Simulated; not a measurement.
# TaO3: symmetry broken, then relaxed, part 4 of 4

The task, for TaO3: disturb the structure and relax it again.

DFT r2SCAN, scalar-relativistic, plane waves, PAW. The steps go on from the part before.

## Step 8: Relaxation of the disturbed structure

Input file input.yaml:

```yaml
crystal:
  lattice:
    - [3.9276404729, 0.0, 0.0]
    - [0.0, 3.9276404729, 0.0]
    - [0.0, 0.0, 3.9276404729]
  atoms:
    - { symbol: Ta, position: [0.4860879903, 0.4985042688, 0.5060664656] }
    - { symbol: O, position: [0.0043653862, 0.502394026, 0.4981002914], spin: 0.38 }
    - { symbol: O, position: [0.5048206637, 0.4935714232, -0.0056393987], spin: 0.38 }
    - { symbol: O, position: [0.5047259598, 0.005530282, 0.5014726417], spin: 0.38 }
basis:
  ecutwfc: 500
kpoints:
  mp_grid: { grid: [8, 8, 8] }
hamiltonian:
  xc: r2scan
scf:
  occupations: { method: gaussian, width: 0.15 }
output:
  forces: true
  stress: true
  eigenvalues: true
  populations: true
magnetization:
  spin_polarized: true
relax:
  adjacent_minimum: "off"
  f_tol: 0.01
  max_steps: 80
  cell: { stress_tol: 0.1 }
```

Command:

```console
> dft run input.yaml --threads 2 --pin off --max-ram 5120MiB --backend cpu --events-out ev --progress --plain --runs-dir out
```

The log of the run:

```text
Warning: RAYON_NUM_THREADS=2 ignored (pool sized by the plan → 2); use --threads N
Engine: dft, x86_64-unknown-linux-gnu
Pseudopotentials: kind: paw
Pseudopotential: Ta, paw, valence charge 13, recommended cutoff 500 eV (meta_gga), Ta.paw
Pseudopotential: O, paw, valence charge 6, recommended cutoff 500 eV (meta_gga), O.paw
Functional definition: r2SCAN
  parameter k0 = 0.174
  parameter k1 = 0.065
  parameter a1 = 4.9479
  exchange = r2scan_x(k0 = k0, k1 = k1, a1 = a1)
  correlation = r2scan_c
Crystal: 4 atoms, lattice volume = 60.589 Å³
Basis set: ecut = 500 eV, 1551 PW (Γ), exchange–correlation on 120×120×120 points (64 copies of the dense FFT grid, shifted against one another)
Bands: 21, of which v1, the nominal top of the filled ones, is band 16 counted from 1 (15 counted from 0)
Symmetry: 1 space group operations
Space group: P1 (ITA 1), of the structure as read, at distance tolerance 3.9e-5 Å
Magnetic group: BNS 1.1 (UNI 1), of the structure as read, at distance tolerance 3.9e-5 Å
k-points: 260 of 512 (time reversal used)
Non-local potential: Ta, projectors of the file, l = 0: 3, l = 1: 2, l = 2: 2, l = 3: 1
Non-local potential: O, projectors of the file, l = 0: 2, l = 1: 2, l = 2: 1
PAW form: soft (Blöchl's): semilocal exchange-correlation on the pseudo side does not see the compensation charge
PAW frozen core: Ta, regenerated for the run's functional (the file was generated under x = pbe(κ = 0.804, μ = 0.2195149727645171), c = pbe(β = 0.06672455060314922))
PAW frozen core: O, regenerated for the run's functional (the file was generated under x = pbe(κ = 0.804, μ = 0.2195149727645171), c = pbe(β = 0.06672455060314922))
PAW one-centre angular grid: Ta, 590 points (default); XC on 160 Gauss nodes
PAW one-centre angular grid: O, 302 points (default); XC on 160 Gauss nodes
Initial density: superposition of atomic densities (chi_scale 0.1, normalization cell, long waves kept (reshape's long-wave potential 0.00 eV rms))
Starting moments: Σ|m| = 1.14 μB on 3 of 4 sites
Initial wavefunctions: pseudopotential atomic-orbital guess
Functional: x = r2scan, c = r2scan; τ floored in thin density (d = 2e-4 eV/Å³)
SCF iter   1: F=—  HF=-11645.960586 eV  |F-HF|=—  |Δ(HF+E_count)|=         —  Δρ=3.98e-2 (↑2.50e-2 ↓3.98e-2)  dr2=2.28e0  dr2_τ=5.60e-2  dr2_m=6.30e-2  M=0.931 μB ∫|m|=1.183 μB  β_m=1.00  ethr=3.10e-3  ⟨swp⟩=5.2  Hψ=52575  notcnv=0
Mixer restart at iter 1: flushing history
preconditioner: auto → Kerker (q_TF=auto, 2.440 Å⁻¹)  [metal: Δε(μ)=0.013 eV  Ē_g=12.560 eV  σ=0.150 eV  W_gap=0.05  n_scr=18 (ndim 8)  ℏωp=22.9 eV  f_vac=0.126  D(μ)=1.96/eV (n_scr^D=18)]
spin=Collinear: Kerker preconditioning applied to the charge; magnetization (m = ρ↑ − ρ↓) channel mixes plain (no charge-response kernel on spin).
SCF iter   2: F=—  HF=-11647.659605 eV  |F-HF|=—  |Δ(HF+E_count)|=    1.70e0  Δρ=2.30e-2 (↑2.17e-2 ↓2.30e-2)  dr2=1.01e0  dr2_τ=6.85e-3  dr2_m=9.86e-3  M=0.995 μB ∫|m|=1.323 μB  β_m=1.00  ethr=3.10e-3  ⟨swp⟩=2.0  Hψ=17151  notcnv=0  defer=529  κ⁻¹=1.0e0(r=1)
SCF iter   3: F=—  HF=-11650.088517 eV  |F-HF|=—  |Δ(HF+E_count)|=    2.43e0  Δρ=1.52e-2 (↑1.50e-2 ↓1.52e-2)  dr2=5.22e-1  dr2_τ=2.79e-3  dr2_m=3.11e-4  M=1.000 μB ∫|m|=1.368 μB  β_m=1.00  ethr=3.10e-3  ⟨swp⟩=1.8  Hψ=11928  notcnv=0  defer=529  κ⁻¹=6.7e-2(r=2)
SCF iter   4: F=—  HF=-11651.624601 eV  |F-HF|=—  |Δ(HF+E_count)|=    1.54e0  Δρ=8.99e-3 (↑8.99e-3 ↓8.56e-3)  dr2=2.01e-1  dr2_τ=8.78e-4  dr2_m=2.89e-4  M=1.000 μB ∫|m|=1.325 μB  β_m=1.00  ethr=1.69e-3  ⟨swp⟩=2.4  Hψ=20229  notcnv=0  defer=529  κ⁻¹=2.8e-2(r=3)
SCF iter   5: F=—  HF=-11651.809667 eV  |F-HF|=—  |Δ(HF+E_count)|=         —  Δρ=5.55e-3 (↑5.55e-3 ↓5.33e-3)  dr2=4.26e-2  dr2_τ=8.38e-4  dr2_m=7.54e-4  M=1.000 μB ∫|m|=1.289 μB  β_m=1.00  ethr=6.49e-4  ⟨swp⟩=2.0  Hψ=18939  notcnv=0  defer=529
Mixer restart at iter 5: flushing history
SCF iter   6: F=—  HF=-11651.819187 eV  |F-HF|=—  |Δ(HF+E_count)|=   9.52e-3  Δρ=4.06e-3 (↑3.97e-3 ↓4.06e-3)  dr2=2.82e-2  dr2_τ=4.77e-4  dr2_m=6.45e-5  M=1.000 μB ∫|m|=1.302 μB  β_m=1.00  ethr=1.37e-4  ⟨swp⟩=1.0  Hψ=11467  notcnv=0  defer=526  κ⁻¹=1.0e0(r=1)
SCF iter   7: F=—  HF=-11651.834175 eV  |F-HF|=—  |Δ(HF+E_count)|=   1.50e-2  Δρ=1.15e-3 (↑1.15e-3 ↓1.12e-3)  dr2=7.24e-3  dr2_τ=3.04e-5  dr2_m=1.07e-4  M=1.000 μB ∫|m|=1.320 μB  β_m=1.00  ethr=9.10e-5  ⟨swp⟩=1.5  Hψ=11561  notcnv=0  defer=526  κ⁻¹=1.2e-2(r=2)
SCF iter   8: F=—  HF=-11651.836159 eV  |F-HF|=—  |Δ(HF+E_count)|=   1.98e-3  Δρ=8.92e-4 (↑7.96e-4 ↓8.92e-4)  dr2=3.74e-3  dr2_τ=1.25e-5  dr2_m=9.16e-6  M=1.000 μB ∫|m|=1.311 μB  β_m=1.00  ethr=2.33e-5  ⟨swp⟩=1.0  Hψ=11200  notcnv=0  defer=526  κ⁻¹=3.4e-3(r=3)
SCF iter   9: F=—  HF=-11651.837369 eV  |F-HF|=—  |Δ(HF+E_count)|=   1.21e-3  Δρ=4.57e-4 (↑3.83e-4 ↓4.57e-4)  dr2=2.80e-4  dr2_τ=1.09e-5  dr2_m=4.86e-5  M=1.000 μB ∫|m|=1.305 μB  β_m=1.00  ethr=1.21e-5  ⟨swp⟩=2.1  Hψ=16454  notcnv=0  defer=525  κ⁻¹=1.3e-3(r=4)
SCF iter  10: F=—  HF=-11651.837789 eV  |F-HF|=—  |Δ(HF+E_count)|=   4.20e-4  Δρ=2.57e-4 (↑2.28e-4 ↓2.57e-4)  dr2=6.06e-5  dr2_τ=3.64e-6  dr2_m=3.68e-6  M=1.000 μB ∫|m|=1.309 μB  β_m=1.00  ethr=9.03e-7  ⟨swp⟩=2.0  Hψ=16180  notcnv=0  defer=525  κ⁻¹=1.2e-3(r=5)
SCF iter  11: F=—  HF=-11651.837912 eV  |F-HF|=—  |Δ(HF+E_count)|=   1.23e-4  Δρ=1.48e-4 (↑1.42e-4 ↓1.48e-4)  dr2=2.32e-5  dr2_τ=1.23e-6  dr2_m=5.08e-7  M=1.000 μB ∫|m|=1.310 μB  β_m=1.00  ethr=1.95e-7  ⟨swp⟩=2.1  Hψ=14844  notcnv=0  defer=525  κ⁻¹=2.1e-4(r=6)
SCF iter  12: F=—  HF=-11651.837982 eV  |F-HF|=—  |Δ(HF+E_count)|=   6.99e-5  Δρ=5.45e-5 (↑5.45e-5 ↓5.18e-5)  dr2=4.24e-6  dr2_τ=1.30e-7  dr2_m=3.77e-8  M=1.000 μB ∫|m|=1.310 μB  β_m=1.00  ethr=7.48e-8  ⟨swp⟩=2.3  Hψ=18644  notcnv=0  defer=525  κ⁻¹=6.0e-5(r=7)
SCF iter  13: F=—  HF=-11651.837995 eV  |F-HF|=—  |Δ(HF+E_count)|=   1.32e-5  Δρ=2.62e-5 (↑2.62e-5 ↓2.22e-5)  dr2=6.93e-7  dr2_τ=1.75e-8  dr2_m=1.22e-8  M=1.000 μB ∫|m|=1.310 μB  β_m=1.00  ethr=1.37e-8  ⟨swp⟩=2.7  Hψ=19476  notcnv=0  defer=525  κ⁻¹=2.0e-5(r=8)
SCF iter  14: F=—  HF=-11651.837997 eV  |F-HF|=—  |Δ(HF+E_count)|=   1.25e-6  Δρ=1.13e-5 (↑1.10e-5 ↓1.13e-5)  dr2=1.88e-7  dr2_τ=4.40e-9  dr2_m=6.47e-10  M=1.000 μB ∫|m|=1.310 μB  β_m=1.00  ethr=2.23e-9  ⟨swp⟩=2.0  Hψ=15470  notcnv=0  defer=525  κ⁻¹=1.9e-6(r=8)
SCF iter  15: F=—  HF=-11651.837997 eV  |F-HF|=—  |Δ(HF+E_count)|=   6.95e-7  Δρ=5.99e-6 (↑5.99e-6 ↓5.87e-6)  dr2=6.34e-8  dr2_τ=1.41e-9  dr2_m=7.70e-10  M=1.000 μB ∫|m|=1.310 μB  β_m=1.00  ethr=6.06e-10  ⟨swp⟩=2.2  Hψ=15034  notcnv=0  defer=525  κ⁻¹=5.2e-6(r=8)
SCF iter  16: F=-11651.837998 eV  HF=-11651.837998 eV  |F-HF|=5.48e-9  |Δ(HF+E_count)|=   3.08e-7  Δρ=3.88e-6 (↑1.77e-6 ↓3.88e-6)  dr2=1.53e-8  dr2_τ=2.44e-10  dr2_m=1.12e-9  M=1.000 μB ∫|m|=1.310 μB  ethr=2.05e-10  ⟨swp⟩=8.5  Hψ=47330  notcnv=0
SCF 1 converged in 16 iterations: F = -11651.837998 eV  dr2 = 1.53e-8
relax step   1: F+E_penalty+E_count = -11651.83799767 eV  Δ(F+E_penalty+E_count) = +0.000e0 eV  max|allowed force component| = 5.376e-1 eV/Å  Δτ_max = 0.0000 Å  P = +0.786 GPa  Ω = 60.589 Å³  (16 SCF iters, dr2 threshold 1.00e-7 eV, accepted)
[... 13 lines left out ...]
relax step   2: F+E_penalty+E_count = -11651.85357909 eV  Δ(F+E_penalty+E_count) = -1.558e-2 eV  max|allowed force component| = 3.644e-1 eV/Å  Δτ_max = 0.0248 Å  P = -0.064 GPa  Ω = 60.704 Å³  energy of the carried Pulay correction = -4.971e-5 eV  (6 SCF iters, dr2 threshold 4.00e-7 eV, accepted)
[... 13 lines left out ...]
relax step   3: F+E_penalty+E_count = -11651.86708612 eV  Δ(F+E_penalty+E_count) = -1.351e-2 eV  max|allowed force component| = 5.550e-3 eV/Å  Δτ_max = 0.0614 Å  P = +0.132 GPa  Ω = 60.524 Å³  energy of the carried Pulay correction = +2.805e-5 eV  (8 SCF iters, dr2 threshold 4.00e-7 eV, accepted)
[... 10 lines left out ...]
relax step   4: F+E_penalty+E_count = -11651.86916108 eV  Δ(F+E_penalty+E_count) = -2.075e-3 eV  max|allowed force component| = 5.372e-4 eV/Å  Δτ_max = 0.0009 Å  P = +0.044 GPa  Ω = 60.558 Å³  energy of the carried Pulay correction = +1.328e-5 eV  (6 SCF iters, dr2 threshold 4.00e-7 eV, accepted)
[... 10 lines left out ...]
relax step   5: F+E_penalty+E_count = -11651.86914899 eV  Δ(F+E_penalty+E_count) = +1.208e-5 eV  max|allowed force component| = 5.428e-4 eV/Å  Δτ_max = 0.0000 Å  P = +0.043 GPa  Ω = 60.558 Å³  stress off target by 9.14e-2 GPa  SCF on the basis re-selected at this cell (its energy is not comparable with the rows above)  (7 SCF iters)
basis re-selected at this cell: Δ(F+E_penalty+E_count) = +1.208e-5 eV, ΔP = -0.000 GPa vs the last step (what re-selecting the basis moved, of the pressure what is left beyond the Pulay correction that the steps carried, after the strain that the cell walked since its last selection, with what the two solves' SCF thresholds leave and, on support functions, any second-order correction that the steps lacked; it is no measure of the basis error at this ecutwfc). This SCF's stress stands 9.14e-2 GPa from its target on what of the cell is left free (relax.cell.stress_tol is 1.00e-1 GPa) and its largest allowed force component is 5.43e-4 eV/Å (relax.f_tol is 1.00e-2 eV/Å): within both
SCF converged after 7 iterations
Stability not checked: this state was not tested for a lower state beside it, because the mixer in use, unlike msr1, does not test its closes by its own steps (another_mixer; see scf.mixing.algorithm and scf.lower_state_search)
Magnetization: 1.0000 μB (16.0000 up, 15.0000 down)
Absolute magnetization: 1.3123 μB (∫|ρ↑−ρ↓|, with the PAW one-centre terms)
Spin contamination: 0.0149 ħ² per cell (⟨S²⟩ above its minimum at these occupations)
Per-site moments (μB) at R_I (Å): [(-0.05783169433355849, 0.8098905955901686), (0.34836667549340006, 0.8098988634767961), (0.3484184292709297, 0.8098905955901686), (0.3485152930249793, 0.8099159270199144)]
Free energy (F): -11651.869149 eV
Harris-Foulkes:  -11651.869149 eV  (|F-HF|=4.00e-11)
Internal energy: -11651.851818 eV  (E = F + TS)
E sigma→0 (E₀):  -11651.860484 eV
Entropy (-TS):   -0.017331 eV (-4.333 meV/atom)
Fermi energy:    4.077350 eV
--- Per-component energies (eV) ---
  E_band       = -370.723602
  E_kinetic    = 886.406692
  E_local      = -2553.425323  (includes V_loc(G=0)·N_el)
  E_nonlocal   = 157.348383
  E_hartree    = 935.824436
  E_xc         = -420.689064
  E_vxc        = -533.939910  (∫ρ·V_xc dr)
  E_paw        = -8902.515293  (= ΣΔE_a)
  E_vpaw       = -230.627242  (= ΣTr[D̂ρ^β])
  E_aug_tail   = 0.002933  (compensation charges beyond the density's cutoff)
  E_vtau       = 31.862090  (kinetic-family band-sum trace: ∫τ·v_τ [+ j·A + Jᵃ·Aᵃ] dr)
  E_ewald      = -1753.952480
  E_core_change = -0.852103  (= ΣΔE_core)
  E_smearing   = -0.017331  (= −TS)
  E_closure    = 0.000000  (closes the sum)
  Σ components = -11651.869149   (vs F -11651.869149, Δ=0.00e0)
--- Forces (eV/Å), atoms counted from 1 ---
  atom   1  Ta    -0.00021224     0.00054287    -0.00052848
  atom   2  O     -0.00003570    -0.00013570     0.00004630
  atom   3  O      0.00014684    -0.00008410     0.00037907
  atom   4  O      0.00010106    -0.00032280     0.00010286
  max |Σ_I F_I| component: 2.70e-7 eV/Å
--- Stress (GPa, compression-positive) ---
        0.053700      -0.021794       0.037995
       -0.021794       0.031061       0.002786
        0.037995       0.002786       0.045372
  P = ⅓ Tr σ = 0.0434 GPa (0.434 kbar)
--- Band table (eV; the first three rows and the last of 520) ---
  k-point 0 ↑: bands = ["-64.8328", "-30.6638", "-30.6635", "-30.6633", "-14.9138", "-14.2854", "-14.2852", "1.3368", "1.3388", "1.3409", "2.6850", "2.6881", "2.6918", "3.0552", "3.0572", "3.0590", "7.4739", "7.4741", "7.4744", "11.2076", "11.9426"]
  k-point 1 ↑: bands = ["-64.8327", "-30.6827", "-30.6630", "-30.6627", "-14.8491", "-14.2830", "-14.1802", "1.0283", "1.3332", "1.3351", "2.5234", "2.5259", "2.5860", "2.6543", "3.0036", "3.0065", "7.4839", "7.8709", "7.8711", "11.4442", "11.9469"]
  k-point 2 ↑: bands = ["-64.8325", "-30.7285", "-30.6614", "-30.6611", "-14.7520", "-14.2777", "-13.8413", "-0.0253", "1.3126", "1.3141", "2.0107", "2.1414", "2.1436", "2.5732", "2.9704", "2.9741", "7.5076", "8.7632", "8.7633", "11.9561", "12.0555"]
  k-point 259 ↓: bands = ["-64.8997", "-30.8733", "-30.8732", "-30.8731", "-12.3830", "-12.3816", "-12.3806", "-1.5660", "-1.5654", "-1.2858", "0.0995", "0.1011", "0.1031", "4.7807", "4.7809", "4.7812", "11.7473", "11.7492", "11.7508", "13.7260", "18.3030"]
--- Relaxed structure (4 steps of the walk, 4 accepted, 1 SCFs on fresh bases) ---
  F+E_penalty+E_count = -11651.86914899 eV   max|allowed force component| = 5.428e-4 eV/Å   (the final SCF, on the basis selected at the relaxed cell)
  cell:  # Å, volume = 60.5585 Å³
    - [3.926880318297214, 0.0012995851836056609, -0.002267022557324694]
    - [0.0012995851836056609, 3.9270923829422157, -0.00016043895020190473]
    - [-0.002267022557324694, -0.00016043895020190473, 3.9269585382924155]
  atoms:
    - { symbol: Ta, position: [0.5000148354682691, 0.4999720898760739, 0.5000255557095699] }
    - { symbol: O, position: [2.1811534343040245e-6, 0.5000162100252907, 0.4999912885824201] }
    - { symbol: O, position: [0.49998904369187863, 0.5000106321151129, -2.0916703718536407e-6] }
    - { symbol: O, position: [0.4999939396864181, 1.0679835226216501e-6, 0.4999852473783816] }
--- Löwdin populations: 4 sites ---
  site symbol       q [e]    m [muB]
     0     Ta     11.1302    -0.1909
     1      O      6.5798     0.4008
     2      O      6.5798     0.4008
     3      O      6.5798     0.4009
  spilling = 0.004202 (of n_electrons = 31.000000)
```

Run time: 4.3 min. Hardware: 2 threads of Intel Xeon Platinum 8488C (Sapphire Rapids), shared host; peak memory 1.1 GiB.

Step by step:

| step | energy from step 1 (eV/cell) | largest force component (eV/Å) | pressure (GPa) | volume (Å³) |
| --- | --- | --- | --- | --- |
| 1 | 0.0000 | 0.5375 | 0.79 | 60.59 |
| 2 | -0.0156 | 0.3644 | -0.06 | 60.70 |
| 3 | -0.0291 | 0.0056 | 0.13 | 60.52 |
| 4 | -0.0312 | 0.0005 | 0.04 | 60.56 |
| 5 | -0.0312 | 0.0005 | 0.04 | 60.56 |

Step 1 is the start. Step 5 repeats the geometry before it on a plane-wave basis chosen anew for that cell, so its energy need not be comparable with the rows above.

|  | before | after | change |
| --- | --- | --- | --- |
| a (Å) | 3.928 | 3.927 | 0.0 % |
| b (Å) | 3.928 | 3.927 | 0.0 % |
| c (Å) | 3.928 | 3.927 | 0.0 % |
| β (°) | 90.00 | 90.07 | +0.1 % |
| γ (°) | 90.00 | 89.96 | 0.0 % |
| volume (Å³/atom) | 15.15 | 15.14 | -0.1 % |
| shortest distance (Å) | 1.892 | 1.963 | +3.8 % |
| space group (0.01 Å) | P1 | Pm-3m | changed |

Site by site:

```
atom  moment in the atom's sphere (μB)  Löwdin electrons
 Ta1                             -0.06             11.13
  O2                              0.35              6.58
  O3                              0.35              6.58
  O4                              0.35              6.58
```

## Step 9: Summary of results

What follows sums up all 4 parts. Changes of volume or cell count from the first structure of part 1.

```
                                                                         quantity                                      value
                  cost of the disturbance (symmetry broken, then relaxed, step 6)                               7.8 meV/atom
end of the relaxation, from the reference (symmetry broken, then relaxed, step 6)                              +0.0 meV/atom
                        final space group (symmetry broken, then relaxed, step 6)  Pm-3m (tolerance 0.05 Å; reference Pm-3m)
                            volume change (symmetry broken, then relaxed, step 6)                                    -0.05 %
```

Symmetry broken, then relaxed, step 3: this part did not finish, so it gives no result. Symmetry broken, then relaxed, step 6: the relaxation returns to the undisturbed structure, within 1.5 meV/atom: a sign of a true local minimum against this disturbance. The magnetic state reached may not be the lowest one. Spin-orbit coupling is left out for Ta. 
